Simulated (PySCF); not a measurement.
**Br²⁷⁺: ionisation energy in even-tempered 18s11p6d5f4g**

Each state of bromine is computed at each level; their differences give the ionisation energy. How far do the methods differ?

Method: unrestricted determinants in a Gaussian basis, no spin-orbit coupling in the energies. Code: PySCF 2.14.0.

### 1 What is computed

| Item | Value |
| --- | --- |
| Element | bromine (Z = 35) |
| Basis | an even-tempered Gaussian basis (18 s from 7 bohr⁻², ratio 2.2; 11 p from 9.1 bohr⁻², ratio 2.2; 6 d from 43 bohr⁻², ratio 2.4; 5 f from 64 bohr⁻², ratio 2.4; 4 g from 96 bohr⁻², ratio 2.4) |
| Hamiltonian | the non-relativistic Hamiltonian (point nucleus) |
| State 1 | Br²⁷⁺: [He] 2s2 2p4, high-spin 3P determinant |
| Needed too, but not shown | Br²⁶⁺ [He] 2s2 2p5 (2P) |
| Methods | UHF, LDA, PBE, PBE0, r2SCAN, M06-L, BHandHLYP, MP2 |
| Core shells frozen in the correlated runs | all electrons: nothing (for Br²⁷⁺) |

The outer shells:

Br27+ [He] 2s2 2p4
```
[He] core
2s [↑↓]
2p [↑↓][↑ ][↑ ]
```

One driver process ran all states and methods and kept the integrals in memory. Each run is shown as the PySCF script that is equivalent to it; the logs are those of the runs themselves. The driver starts from symmetry-adapted Hartree-Fock orbitals, holds the occupation by maximum overlap and uses a logarithmic radial grid for functionals, so a plain start would take other cycles.

It was started by

```
$ OMP_NUM_THREADS=1 python atomrun2.py TASK.json OUT
```

The integrals over 152 functions and the set-up took 1 s of CPU time.

### 2 Br²⁷⁺: the ladder of methods

**UHF**

Contents of input.py:

```python
from pyscf import gto, scf, dft, mp, cc
mol = gto.M(atom="Br 0 0 0", charge=27, spin=2, symmetry="D2h",
            basis=gto.etbs([(0, 18, 7, 2.2), (1, 11, 9.1, 2.2), (2, 6, 43, 2.4), (3, 5, 64, 2.4), (4, 4, 96, 2.4)]))
mf = scf.UHF(mol)
mf.irrep_nelec = {'Ag': (2, 2), 'B1u': (1, 0), 'B2u': (1, 1), 'B3u': (1, 0)}
mf.kernel()
```

The program printed:

```text
damping factor = 0
level_shift factor = 0
DIIS = <class 'pyscf.scf.diis.CDIIS'>
diis_start_cycle = 1
diis_space = 10
diis_damp = 0
SCF conv_tol = 1e-09
SCF conv_tol_grad = None
number electrons alpha = 5  beta = 3
cycle= 1 E= -1953.33972581366  delta_E= -0.00578  |g|= 0.0407  |ddm|= 0.0063
cycle= 2 E= -1953.33973826365  delta_E= -1.24e-05  |g|= 0.00202  |ddm|= 0.000361
cycle= 3 E= -1953.3397382968  delta_E= -3.31e-08  |g|= 1.03e-05  |ddm|= 2.06e-05
cycle= 4 E= -1953.3397382968  delta_E=    0  |g|= 1.15e-07  |ddm|= 1.12e-07
converged SCF energy = -1953.3397382968  <S^2> = 2.0001406  2S+1 = 3.0000937
```

CPU time 14 s on a shared host, the integrals not counted.

The occupied shells:

| shell | electrons | mean orbital energy (eV) | spread (eV) | rms radius (bohr) |
| --- | --- | --- | --- | --- |
| 1s α | 1 | -14922.3 | 0 | 0.0504 |
| 1s β | 1 | -14896.0 | 0 | 0.0504 |
| 2s α | 1 | -3169.4 | 0 | 0.201 |
| 2s β | 1 | -3116.0 | 0 | 0.201 |
| 2p α | 3 | -3027.8 | 18.336 | 0.175 |
| 2p β | 1 | -2997.9 | 0 | 0.175 |

⟨S²⟩ = 2.000, ⟨L²⟩ = 2.00.

Spin-orbit constants on these orbitals (cm⁻¹; bare nucleus, screened nucleus, mean field): 2p 268100, 252800, 246900. To first order in LS coupling the lowest level has J = 2 and lies 15.3 eV below the centre of the term.

Spin-orbit coupling is strong in this species (close to jj coupling), so the high-spin LS determinant is a model state, not a physical level.

**LDA**

input.py, as changed from the run before:

```diff
@@ -3,3 +3,3 @@
             basis=gto.etbs([(0, 18, 7, 2.2), (1, 11, 9.1, 2.2), (2, 6, 43, 2.4), (3, 5, 64, 2.4), (4, 4, 96, 2.4)]))
-mf = scf.UHF(mol)
+mf = dft.UKS(mol, xc="LDA,VWN")
 mf.irrep_nelec = {'Ag': (2, 2), 'B1u': (1, 0), 'B2u': (1, 1), 'B3u': (1, 0)}
```

The program printed:

```text
damping factor = 0
level_shift factor = 0
DIIS = <class 'pyscf.scf.diis.CDIIS'>
diis_start_cycle = 1
diis_space = 10
diis_damp = 0
SCF conv_tol = 1e-09
SCF conv_tol_grad = None
number electrons alpha = 5  beta = 3
XC functionals = LDA,VWN
    P. A. M. Dirac.,  Math. Proc. Cambridge Philos. Soc. 26, 376 (1930)
    F. Bloch.,  Z. Phys. 57, 545 (1929)
    S. H. Vosko, L. Wilk, and M. Nusair.,  Can. J. Phys. 58, 1200 (1980)
cycle= 1 E= -1949.98546423891  delta_E= -0.0107  |g|= 0.0368  |ddm|= 0.0161
cycle= 2 E= -1949.98546978816  delta_E= -5.55e-06  |g|= 0.00221  |ddm|= 0.000369
cycle= 3 E= -1949.98546982084  delta_E= -3.27e-08  |g|= 6.23e-05  |ddm|= 2.73e-05
cycle= 4 E= -1949.98546982087  delta_E= -3.34e-11  |g|= 3e-07  |ddm|= 8.25e-07
converged SCF energy = -1949.98546982087  <S^2> = 2.000041  2S+1 = 3.0000273
```

It used 0.52 s of CPU time after the integrals (shared host).

**PBE**

Contents of input.py:

```python
from pyscf import gto, scf, dft, mp, cc
mol = gto.M(atom="Br 0 0 0", charge=27, spin=2, symmetry="D2h",
            basis=gto.etbs([(0, 18, 7, 2.2), (1, 11, 9.1, 2.2), (2, 6, 43, 2.4), (3, 5, 64, 2.4), (4, 4, 96, 2.4)]))
mf = dft.UKS(mol, xc="PBE")
mf.irrep_nelec = {'Ag': (2, 2), 'B1u': (1, 0), 'B2u': (1, 1), 'B3u': (1, 0)}
mf.kernel()
```

The program printed:

```text
damping factor = 0
level_shift factor = 0
DIIS = <class 'pyscf.scf.diis.CDIIS'>
diis_start_cycle = 1
diis_space = 10
diis_damp = 0
SCF conv_tol = 1e-09
SCF conv_tol_grad = None
number electrons alpha = 5  beta = 3
XC functionals = PBE
    J. P. Perdew, K. Burke, and M. Ernzerhof.,  Phys. Rev. Lett. 77, 3865 (1996)
    J. P. Perdew, K. Burke, and M. Ernzerhof.,  Phys. Rev. Lett. 78, 1396 (1997)
    J. P. Perdew, K. Burke, and M. Ernzerhof.,  Phys. Rev. Lett. 77, 3865 (1996)
    J. P. Perdew, K. Burke, and M. Ernzerhof.,  Phys. Rev. Lett. 78, 1396 (1997)
cycle= 1 E= -1953.22142766229  delta_E= -0.00764  |g|= 0.0144  |ddm|= 0.0137
cycle= 2 E= -1953.22142876325  delta_E= -1.1e-06  |g|= 0.00047  |ddm|= 0.00016
cycle= 3 E= -1953.22142876483  delta_E= -1.59e-09  |g|= 3.36e-05  |ddm|= 7.03e-06
cycle= 4 E= -1953.22142876484  delta_E= -6.82e-12  |g|= 4.33e-07  |ddm|= 4.68e-07
converged SCF energy = -1953.22142876484  <S^2> = 2.0000556  2S+1 = 3.000037
```

CPU time 0.87 s on a shared host, the integrals not counted.

**PBE0**

input.py, as changed from the run before:

```diff
@@ -3,3 +3,3 @@
             basis=gto.etbs([(0, 18, 7, 2.2), (1, 11, 9.1, 2.2), (2, 6, 43, 2.4), (3, 5, 64, 2.4), (4, 4, 96, 2.4)]))
-mf = dft.UKS(mol, xc="PBE")
+mf = dft.UKS(mol, xc="PBE0")
 mf.irrep_nelec = {'Ag': (2, 2), 'B1u': (1, 0), 'B2u': (1, 1), 'B3u': (1, 0)}
```

The program printed:

```text
damping factor = 0
level_shift factor = 0
DIIS = <class 'pyscf.scf.diis.CDIIS'>
diis_start_cycle = 1
diis_space = 10
diis_damp = 0
SCF conv_tol = 1e-09
SCF conv_tol_grad = None
number electrons alpha = 5  beta = 3
XC functionals = PBE0
    C. Adamo and V. Barone.,  J. Chem. Phys. 110, 6158 (1999)
    M. Ernzerhof and G. E. Scuseria.,  J. Chem. Phys. 110, 5029 (1999)
cycle= 1 E= -1953.32397047296  delta_E= -0.00614  |g|= 0.0176  |ddm|= 0.0105
cycle= 2 E= -1953.32397240146  delta_E= -1.93e-06  |g|= 0.000445  |ddm|= 0.00017
cycle= 3 E= -1953.32397240283  delta_E= -1.37e-09  |g|= 1.71e-05  |ddm|= 4.95e-06
cycle= 4 E= -1953.32397240283  delta_E=    0  |g|= 3.6e-07  |ddm|= 2.28e-07
converged SCF energy = -1953.32397240283  <S^2> = 2.0000722  2S+1 = 3.0000481
```

CPU time 2.3 s on a shared host, the integrals not counted.

**r2SCAN**

Contents of input.py:

```python
from pyscf import gto, scf, dft, mp, cc
mol = gto.M(atom="Br 0 0 0", charge=27, spin=2, symmetry="D2h",
            basis=gto.etbs([(0, 18, 7, 2.2), (1, 11, 9.1, 2.2), (2, 6, 43, 2.4), (3, 5, 64, 2.4), (4, 4, 96, 2.4)]))
mf = dft.UKS(mol, xc="R2SCAN")
mf.irrep_nelec = {'Ag': (2, 2), 'B1u': (1, 0), 'B2u': (1, 1), 'B3u': (1, 0)}
mf.kernel()
```

The program printed:

```text
damping factor = 0
level_shift factor = 0
DIIS = <class 'pyscf.scf.diis.CDIIS'>
diis_start_cycle = 1
diis_space = 10
diis_damp = 0
SCF conv_tol = 1e-09
SCF conv_tol_grad = None
number electrons alpha = 5  beta = 3
XC functionals = R2SCAN
    J. W. Furness, A. D. Kaplan, J. Ning, J. P. Perdew, and J. Sun.,  J. Phys. Chem. Lett. 11, 8208-8215 (2020)
    J. W. Furness, A. D. Kaplan, J. Ning, J. P. Perdew, and J. Sun.,  J. Phys. Chem. Lett. 11, 9248-9248 (2020)
    J. W. Furness, A. D. Kaplan, J. Ning, J. P. Perdew, and J. Sun.,  J. Phys. Chem. Lett. 11, 8208-8215 (2020)
    J. W. Furness, A. D. Kaplan, J. Ning, J. P. Perdew, and J. Sun.,  J. Phys. Chem. Lett. 11, 9248-9248 (2020)
cycle= 1 E= -1953.59760431148  delta_E= -0.00723  |g|= 0.0197  |ddm|= 0.0116
cycle= 2 E= -1953.59760626158  delta_E= -1.95e-06  |g|= 0.000422  |ddm|= 0.000165
cycle= 3 E= -1953.59760626257  delta_E= -9.94e-10  |g|= 7.25e-06  |ddm|= 3.8e-06
converged SCF energy = -1953.59760626257  <S^2> = 2.0000961  2S+1 = 3.0000641
```

CPU time 0.87 s on a shared host, the integrals not counted.

**M06-L**

Contents of input.py:

```python
from pyscf import gto, scf, dft, mp, cc
mol = gto.M(atom="Br 0 0 0", charge=27, spin=2, symmetry="D2h",
            basis=gto.etbs([(0, 18, 7, 2.2), (1, 11, 9.1, 2.2), (2, 6, 43, 2.4), (3, 5, 64, 2.4), (4, 4, 96, 2.4)]))
mf = dft.UKS(mol, xc="M06L")
mf.irrep_nelec = {'Ag': (2, 2), 'B1u': (1, 0), 'B2u': (1, 1), 'B3u': (1, 0)}
mf.kernel()
```

The program printed:

```text
damping factor = 0
level_shift factor = 0
DIIS = <class 'pyscf.scf.diis.CDIIS'>
diis_start_cycle = 1
diis_space = 10
diis_damp = 0
SCF conv_tol = 1e-09
SCF conv_tol_grad = None
number electrons alpha = 5  beta = 3
XC functionals = M06L
    Y. Zhao and D. G. Truhlar.,  J. Chem. Phys. 125, 194101 (2006)
    Y. Zhao and D. G. Truhlar.,  J. Chem. Phys. 125, 194101 (2006)
    Y. Zhao and D. G. Truhlar.,  Theor. Chem. Acc. 120, 215 (2008)
cycle= 1 E= -1953.72262018728  delta_E= -0.00844  |g|= 0.217  |ddm|= 0.014
cycle= 2 E= -1953.72262303203  delta_E= -2.84e-06  |g|= 0.0071  |ddm|= 0.000482
cycle= 3 E= -1953.72262303404  delta_E= -2.01e-09  |g|= 0.000274  |ddm|= 6.88e-06
cycle= 4 E= -1953.72262303404  delta_E= -2.27e-13  |g|= 4.79e-06  |ddm|= 1.85e-07
converged SCF energy = -1953.72262303404  <S^2> = 2.0001248  2S+1 = 3.0000832
```

It used 1.6 s of CPU time after the integrals (shared host).

**BHandHLYP**

Contents of input.py:

```python
from pyscf import gto, scf, dft, mp, cc
mol = gto.M(atom="Br 0 0 0", charge=27, spin=2, symmetry="D2h",
            basis=gto.etbs([(0, 18, 7, 2.2), (1, 11, 9.1, 2.2), (2, 6, 43, 2.4), (3, 5, 64, 2.4), (4, 4, 96, 2.4)]))
mf = dft.UKS(mol, xc="BHANDHLYP")
mf.irrep_nelec = {'Ag': (2, 2), 'B1u': (1, 0), 'B2u': (1, 1), 'B3u': (1, 0)}
mf.kernel()
```

The program printed:

```text
damping factor = 0
level_shift factor = 0
DIIS = <class 'pyscf.scf.diis.CDIIS'>
diis_start_cycle = 1
diis_space = 10
diis_damp = 0
SCF conv_tol = 1e-09
SCF conv_tol_grad = None
number electrons alpha = 5  beta = 3
XC functionals = BHANDHLYP
    A. D. Becke.,  J. Chem. Phys. 98, 1372 (1993)
    Defined through Gaussian implementation.
cycle= 1 E= -1953.64579975935  delta_E= -0.00551  |g|= 0.0237  |ddm|= 0.00987
cycle= 2 E= -1953.64580363925  delta_E= -3.88e-06  |g|= 0.000759  |ddm|= 0.000267
cycle= 3 E= -1953.64580364367  delta_E= -4.41e-09  |g|= 3.69e-06  |ddm|= 8.66e-06
cycle= 4 E= -1953.64580364367  delta_E= -1.36e-12  |g|= 6.35e-08  |ddm|= 5.24e-08
converged SCF energy = -1953.64580364367  <S^2> = 2.0000873  2S+1 = 3.0000582
```

It used 2.8 s of CPU time after the integrals (shared host).

**MP2 (all electrons)**

Contents of input.py:

```python
from pyscf import gto, scf, dft, mp, cc
mol = gto.M(atom="Br 0 0 0", charge=27, spin=2, symmetry="D2h",
            basis=gto.etbs([(0, 18, 7, 2.2), (1, 11, 9.1, 2.2), (2, 6, 43, 2.4), (3, 5, 64, 2.4), (4, 4, 96, 2.4)]))
mf = scf.UHF(mol)
mf.irrep_nelec = {'Ag': (2, 2), 'B1u': (1, 0), 'B2u': (1, 1), 'B3u': (1, 0)}
mf.kernel()
mp.UMP2(mf, frozen=0).kernel()
```

The driver printed no log here.

It used 2.6 s of CPU time after the integrals (shared host).

With 8 electrons correlated, the MP2 correlation energy is -0.26640 hartree (-0.05690 same spin, -0.20950 opposite spin); the SCS form gives -0.27036. Largest pairs of shells: 2s-2p -0.0899, 2p-2p -0.0850, 1s-1s -0.0373, 1s-2p -0.0317, 2s-2s -0.0130.

Radial density 4πr²ρ of Br²⁷⁺ at UHF:

| r (bohr) | density | spin density |
| --- | --- | --- |
| 0.000595 | 0.126 | 0.000 |
| 0.00100 | 0.345 | 0.000 |
| 0.00168 | 0.931 | 0.000 |
| 0.00283 | 2.43 | 0.000 |
| 0.00476 | 6.01 | 0.001 |
| 0.00801 | 13.5 | 0.010 |
| 0.0135 | 26.2 | 0.065 |
| 0.0227 | 39.2 | 0.379 |
| 0.0381 | 39.5 | 1.795 |
| 0.0641 | 28.3 | 6.067 |
| 0.108 | 32.8 | 11.749 |
| 0.181 | 29.6 | 9.052 |
| 0.305 | 5.67 | 1.503 |
| 0.513 | 0.0789 | 0.019 |
| 0.863 | 2.13e-05 | 0.000 |

Spin density of Br²⁷⁺ at PBE0 in the xz plane next to the nucleus (x to the right, z up), 0.4 Å wide.

Ten even steps from '0' (0.19 e/Å³) to '9' (1146.00 e/Å³):
```
00000000000000000000
00000000000000000000
00000000000000000000
00000000000000000000
00000001111110000000
00000011222211000000
00000134566543100000
00001145788754110000
00001257899875210000
00001268933986210000
00001268933986210000
00001257899875210000
00001145788754110000
00000134566543100000
00000011222211000000
00000001111110000000
00000000000000000000
00000000000000000000
00000000000000000000
00000000000000000000
```

### 3 Differences of total energies

Ionisation energy: Br²⁶⁺ [He] 2s2 2p5 (2P) → Br²⁷⁺ [He] 2s2 2p4 (3P).

| method | value (eV) | less the reference (eV) |
| --- | --- | --- |
| UHF | 2860.1 | -8.9 |
| LDA | 2859.6 | -9.4 |
| PBE | 2860.7 | -8.3 |
| PBE0 | 2861.0 | -8.0 |
| r2SCAN | 2862.8 | -6.2 |
| M06-L | 2862.4 | -6.6 |
| BHandHLYP | 2861.6 | -7.4 |
| MP2 (all electrons) | 2861.7 | -7.3 |
| SCS-MP2 (all electrons) | 2861.7 | -7.3 |

Reference: 2869 ± 5 eV (semi-empirical (NIST evaluation); NIST Atomic Spectra Database, ionization energies). Spin-orbit coupling is strong in these open shells (close to jj coupling). The scalar numbers leave it out, so it can dominate the gap to the real levels. The calculation is non-relativistic, so it cannot be held against the reference.

The differences also use runs on Br²⁶⁺ [He] 2s2 2p5 (2P), which are not shown here.

### 4 What came out

```
                quantity                                                          value
ionisation energy, Br²⁶⁺  UHF 2860.1, MP2 (all electrons) 2861.7 eV; reference 2869 ± 5
```

In words: The methods span 3.222 eV, from LDA (2859.6) to r2SCAN (2862.8). The reference is uncertain or not like for like (spin-orbit coupling or other relativistic terms), so no ranking of close methods is drawn. All values hold for this basis alone; no basis-set limit was taken.
